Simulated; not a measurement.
# The scandium atom (doublet): density functionals in def2-QZVPP

What do functionals of several rungs give for the scandium atom (doublet)?

Method: def2-QZVPP, all electrons in the functionals, frozen cores in the correlation of double hybrids and RPA; program: unnamed code, Gaussian basis.

To be run: SPW92, PBE, BLYP, revPBE, r2SCAN, B97M-V, PBE0, B3LYP, r2SCANh, r2SCAN0, BHLYP, CAM-B3LYP, wB97X-V, wB97M-V, HSE06, B2PLYP, PBE-QIDH.

## Step 1: The atom

A free atom, in its lowest state of this spin that the program finds.

1 atom, charge 0, spin multiplicity 2.

No dispersion term is added; B97M-V, wB97X-V, wB97M-V hold VV10 nonlocal correlation. B3LYP takes the VWN-RPA correlation. HSE06 is the plane-wave form.

## Step 2: SPW92 (unrestricted)

Input file in.yaml:

```yaml
crystal:
  periodic: [false, false, false]
  atoms:
    - {symbol: Sc, position_ang: [0.000000, 0.000000, 0.000000]}
basis:
  gaussian: {orbitals: "def2-QZVPP.json"}
magnetization: {spin_polarized: true, initial_magnetization: 1}
hamiltonian: {xc: {name: SPW92}}
```

Run with:

```
dft run in.yaml --threads 1 --pin off --events-out ev --progress --plain --max-ram 2611MiB
```

The log of the run:

```text
Functional definition: SPW92
  name "SPW92"
  cite "Dirac, Proc. Camb. Phil. Soc. 26, 376 (1930) doi:10.1017/S0305004100016108"
  cite "Slater, Phys. Rev. 81, 385 (1951) doi:10.1103/PhysRev.81.385"
  cite "Perdew & Wang, Phys. Rev. B 45, 13244 (1992) doi:10.1103/PhysRevB.45.13244"
  exchange = slater_x
  correlation = pw_c
445 factors; their error is unknown
mean field evaluation 1: about -20628.7340 eV, gradient 4.7e1 eV
mean field evaluation 2: about -20612.8421 eV, gradient 8.1e1 eV
mean field evaluation 4: about -20644.1219 eV, gradient 8.0e0 eV
mean field evaluation 8: about -20644.3273 eV, gradient 5.6e0 eV
mean field evaluation 16: about -20644.4835 eV, gradient 1.3e-1 eV
mean field evaluation 32: about -20644.4838 eV, gradient 1.0e-1 eV
mean field evaluation 64: about -20644.4835 eV, gradient 4.0e-6 eV
mean field evaluation 96: about -20643.9216 eV, gradient 6.2e0 eV
mean field evaluation 128: about -20644.4835 eV, gradient 1.6e-5 eV
mean field evaluation 160: about -20644.4388 eV, gradient 5.3e-4 eV
mean field -20644.48349851 eV, -758.6707752367 hartree, gradient 1.3e-5 eV, S^2 0.964705; 8 other end points of the search recorded, 0 dependent functions left out
reference -20644.48352522 eV, -758.6707762182 hartree; 11, 10 occupied and 82, 83 virtual orbitals, 445 factors
Total energy: -20644.48352522 eV, -758.6707762182 hartree
```

Wall time 9.5 s (1 thread of Intel Xeon, shared host).

From the report: ⟨S²⟩ of the determinant 0.965 (pure doublet: 0.75).

## Step 3: PBE (unrestricted)

Changes to in.yaml since step 2:

```diff
@@ -7,2 +7,3 @@
 magnetization: {spin_polarized: true, initial_magnetization: 1}
-hamiltonian: {xc: {name: SPW92}}
+hamiltonian: {xc: {name: PBE}}
+output: {orbitals: {seedname: orbitals}}
```

Launched as before.

The log of the run, cut to the lines that bear on the results:

```text
Functional definition: PBE
  name "PBE"
  cite "Perdew, Burke & Ernzerhof, Phys. Rev. Lett. 77, 3865 (1996) doi:10.1103/PhysRevLett.77.3865"
  parent pbe
[...]
445 factors; their error is unknown
[...]
mean field -20691.41860423 eV, -760.3956085581 hartree, gradient 8.9e-6 eV, S^2 1.102407; 9 other end points of the search recorded, 0 dependent functions left out
reference -20691.41863200 eV, -760.3956095789 hartree; 11, 10 occupied and 82, 83 virtual orbitals, 445 factors
Total energy: -20691.41863200 eV, -760.3956095789 hartree
```

Run time: 24 s. Hardware: 1 thread of Intel Xeon, shared host.

From the report: ⟨S²⟩ of the determinant 1.102 (pure doublet: 0.75).

## Step 4: BLYP (unrestricted)

Changes to in.yaml since step 3:

```diff
@@ -7,3 +7,2 @@
 magnetization: {spin_polarized: true, initial_magnetization: 1}
-hamiltonian: {xc: {name: PBE}}
-output: {orbitals: {seedname: orbitals}}
+hamiltonian: {xc: {name: BLYP}}
```

Same command.

The log of the run, cut to the lines that bear on the results:

```text
Functional definition: BLYP
  name "BLYP"
  cite "Becke, Phys. Rev. A 38, 3098 (1988) doi:10.1103/PhysRevA.38.3098"
  cite "Lee, Yang & Parr, Phys. Rev. B 37, 785 (1988) doi:10.1103/PhysRevB.37.785"
[...]
445 factors; their error is unknown
[...]
mean field -20698.16051536 eV, -760.6433692222 hartree, gradient 1.0e-5 eV, S^2 1.019348; 5 other end points of the search recorded, 0 dependent functions left out
reference -20698.16070647 eV, -760.6433762457 hartree; 11, 10 occupied and 82, 83 virtual orbitals, 445 factors
Total energy: -20698.16070647 eV, -760.6433762457 hartree
```

Run time: 17 s. Hardware: 1 thread of Intel Xeon, shared host.

From the report: ⟨S²⟩ of the determinant 1.019 (pure doublet: 0.75).

## Step 5: revPBE (unrestricted)

Changes to in.yaml since step 4:

```diff
@@ -7,2 +7,2 @@
 magnetization: {spin_polarized: true, initial_magnetization: 1}
-hamiltonian: {xc: {name: BLYP}}
+hamiltonian: {xc: {name: revPBE}}
```

Launched as before.

The log of the run, cut to the lines that bear on the results:

```text
Functional definition: revPBE
  name "revPBE"
  cite "Zhang & Yang, Phys. Rev. Lett. 80, 890 (1998) doi:10.1103/PhysRevLett.80.890"
  cite "Perdew, Burke & Ernzerhof, Phys. Rev. Lett. 77, 3865 (1996) doi:10.1103/PhysRevLett.77.3865"
[...]
445 factors; their error is unknown
[...]
mean field -20694.84180082 eV, -760.5214087125 hartree, gradient 1.5e-5 eV, S^2 1.170303; 10 other end points of the search recorded, 0 dependent functions left out
reference -20694.84183522 eV, -760.5214099766 hartree; 11, 10 occupied and 82, 83 virtual orbitals, 445 factors
Total energy: -20694.84183522 eV, -760.5214099766 hartree
```

Run time: 19 s. Hardware: 1 thread of Intel Xeon, shared host.

From the report: ⟨S²⟩ of the determinant 1.170 (pure doublet: 0.75).

## Step 6: r2SCAN (unrestricted)

Changes to in.yaml since step 5:

```diff
@@ -7,2 +7,2 @@
 magnetization: {spin_polarized: true, initial_magnetization: 1}
-hamiltonian: {xc: {name: revPBE}}
+hamiltonian: {xc: {name: r2SCAN}}
```

The command is unchanged.

The log of the run, cut to the lines that bear on the results:

```text
Functional definition: r2SCAN
  name "r2SCAN"
  cite "Furness, Kaplan, Ning, Perdew & Sun, J. Phys. Chem. Lett. 11, 8208 (2020) doi:10.1021/acs.jpclett.0c02405"
  cite "Furness, Kaplan, Ning, Perdew & Sun, J. Phys. Chem. Lett. 11, 9248 (2020) doi:10.1021/acs.jpclett.0c03077"
  parent r2scan
[...]
445 factors; their error is unknown
[...]
mean field -20696.48685810 eV, -760.5818634526 hartree, gradient 9.8e-6 eV, S^2 1.252253; 15 other end points of the search recorded, 0 dependent functions left out
reference -20696.48688893 eV, -760.5818645855 hartree; 11, 10 occupied and 82, 83 virtual orbitals, 445 factors
Total energy: -20696.48688893 eV, -760.5818645855 hartree
```

It took 53 s on 1 thread of Intel Xeon, shared host.

From the report: ⟨S²⟩ of the determinant 1.252 (pure doublet: 0.75). The determinant is far from a pure spin state, so its energy mixes those of several spin states (harmless only where they are near-degenerate, as at dissociation).

## Step 7: B97M-V (unrestricted)

Changes to in.yaml since step 6:

```diff
@@ -7,2 +7,2 @@
 magnetization: {spin_polarized: true, initial_magnetization: 1}
-hamiltonian: {xc: {name: r2SCAN}}
+hamiltonian: {xc: {name: B97M-V}}
```

The command is unchanged.

The log of the run, cut to the lines that bear on the results:

```text
Functional definition: B97M-V
  name "B97M-V"
  cite "Mardirossian & Head-Gordon, J. Chem. Phys. 142, 074111 (2015) doi:10.1063/1.4907719"
  cite "Becke, J. Chem. Phys. 107, 8554 (1997) doi:10.1063/1.475007"
  cite "Vydrov & Van Voorhis, J. Chem. Phys. 133, 244103 (2010) doi:10.1063/1.3521275"
  # Of w^i u^j: cxij and so on, Table III.
[...]
  gx(w, u) = cx00 + cx01*u + cx02*u^2 + (cx10 + cx11*u)*w
  gss(w, u) = css00 + css02*u^2 + css10*w + (css32*w^3 + css42*w^4)*u^2
  gos(w, u) = cos00 + cos01*u + cos03*u^3 + cos10*w + cos32*w^3*u^2
[...]
      + integral(e_c_pw_mod_opposite_spin*gos(b97_w_opposite, b97_u_opposite)) + vv10(b, c)
445 factors; their error is unknown
[...]
mean field -20692.21240768 eV, -760.4247802969 hartree, gradient 5.0e-6 eV, S^2 0.949757; 8 other end points of the search recorded, 0 dependent functions left out
reference -20692.21244886 eV, -760.4247818103 hartree; 11, 10 occupied and 82, 83 virtual orbitals, 445 factors
Total energy: -20692.21244886 eV, -760.4247818103 hartree
```

Run time: 47 s. Hardware: 1 thread of Intel Xeon, shared host; peak memory 0.3 GiB.

From the report: ⟨S²⟩ of the determinant 0.950 (pure doublet: 0.75).

## Step 8: PBE0 (unrestricted)

Changes to in.yaml since step 7:

```diff
@@ -7,2 +7,3 @@
 magnetization: {spin_polarized: true, initial_magnetization: 1}
-hamiltonian: {xc: {name: B97M-V}}
+hamiltonian: {xc: {name: PBE0}}
+output: {orbitals: {seedname: orbitals}}
```

The command is unchanged.

The log of the run:

```text
Functional definition: PBE0
  name "PBE0"
  cite "Adamo & Barone, J. Chem. Phys. 110, 6158 (1999) doi:10.1063/1.478522"
  cite "Perdew, Burke & Ernzerhof, Phys. Rev. Lett. 77, 3865 (1996) doi:10.1103/PhysRevLett.77.3865"
  parent pbe
  parameter a = 0.25
  parameter kappa = 0.804
  parameter beta = 0.06672455060314922
  exchange = (1 - a)*pbe_x(kappa = kappa, mu = beta*pi^2/3) + a*exact_x
  correlation = pbe_c(beta = beta)
529 factors; their error is unknown
mean field evaluation 1: about -20692.0519 eV, gradient 8.6e0 eV
mean field evaluation 2: about -20692.2720 eV, gradient 4.9e0 eV
mean field evaluation 4: about -20692.3686 eV, gradient 1.6e-1 eV
mean field evaluation 8: about -20692.3685 eV, gradient 1.1e-1 eV
mean field evaluation 16: about -20692.4663 eV, gradient 6.4e-5 eV
mean field evaluation 32: about -20692.4663 eV, gradient 8.4e-5 eV
mean field -20692.46627809 eV, -760.4341098623 hartree, gradient 2.5e-6 eV, S^2 0.870335; 5 other end points of the search recorded, 0 dependent functions left out
reference -20692.46629897 eV, -760.4341106299 hartree; 11, 10 occupied and 82, 83 virtual orbitals, 529 factors
Total energy: -20692.46629897 eV, -760.4341106299 hartree
```

Run time: 9.5 s. Hardware: 1 thread of Intel Xeon, shared host.

From the report: ⟨S²⟩ of the determinant 0.870 (pure doublet: 0.75).

## Step 9: B3LYP (unrestricted)

Changes to in.yaml since step 8:

```diff
@@ -7,3 +7,2 @@
 magnetization: {spin_polarized: true, initial_magnetization: 1}
-hamiltonian: {xc: {name: PBE0}}
-output: {orbitals: {seedname: orbitals}}
+hamiltonian: {xc: {name: B3LYP}}
```

Same command.

The log of the run, cut to the lines that bear on the results:

```text
Functional definition: B3LYP
  name "B3LYP"
  cite "Stephens, Devlin, Chabalowski & Frisch, J. Phys. Chem. 98, 11623 (1994) doi:10.1021/j100096a001"
  cite "Becke, Phys. Rev. A 38, 3098 (1988) doi:10.1103/PhysRevA.38.3098"
  cite "Lee, Yang & Parr, Phys. Rev. B 37, 785 (1988) doi:10.1103/PhysRevB.37.785"
  cite "Vosko, Wilk & Nusair, Can. J. Phys. 58, 1200 (1980) doi:10.1139/p80-159"
[...]
512 factors; their error is unknown
[...]
mean field -20698.25255900 eV, -760.6467517638 hartree, gradient 5.7e-6 eV, S^2 0.822675; 6 other end points of the search recorded, 0 dependent functions left out
reference -20698.25270326 eV, -760.6467570651 hartree; 11, 10 occupied and 82, 83 virtual orbitals, 512 factors
Total energy: -20698.25270326 eV, -760.6467570651 hartree
```

Wall time 12 s (1 thread of Intel Xeon, shared host).

From the report: ⟨S²⟩ of the determinant 0.823 (pure doublet: 0.75).

## Step 10: r2SCANh (unrestricted)

Changes to in.yaml since step 9:

```diff
@@ -7,2 +7,2 @@
 magnetization: {spin_polarized: true, initial_magnetization: 1}
-hamiltonian: {xc: {name: B3LYP}}
+hamiltonian: {xc: {name: r2SCANh}}
```

Launched as before.

The log of the run, cut to the lines that bear on the results:

```text
Functional definition: r2SCANh
  name "r2SCANh"
  cite "Bursch, Neugebauer, Ehlert & Grimme, J. Chem. Phys. 156, 134105 (2022) doi:10.1063/5.0086040"
  cite "Furness, Kaplan, Ning, Perdew & Sun, J. Phys. Chem. Lett. 11, 8208 (2020) doi:10.1021/acs.jpclett.0c02405"
  cite "Furness, Kaplan, Ning, Perdew & Sun, J. Phys. Chem. Lett. 11, 9248 (2020) doi:10.1021/acs.jpclett.0c03077"
  parent r2scan
[...]
459 factors; their error is unknown
[...]
mean field -20696.40941555 eV, -760.5790174914 hartree, gradient 2.5e-5 eV, S^2 1.169296; 8 other end points of the search recorded, 0 dependent functions left out
reference -20696.40944338 eV, -760.5790185141 hartree; 11, 10 occupied and 82, 83 virtual orbitals, 459 factors
Total energy: -20696.40944338 eV, -760.5790185141 hartree
```

It took 18 s on 1 thread of Intel Xeon, shared host.

From the report: ⟨S²⟩ of the determinant 1.169 (pure doublet: 0.75).

(Part 1 of 2 ends here.)
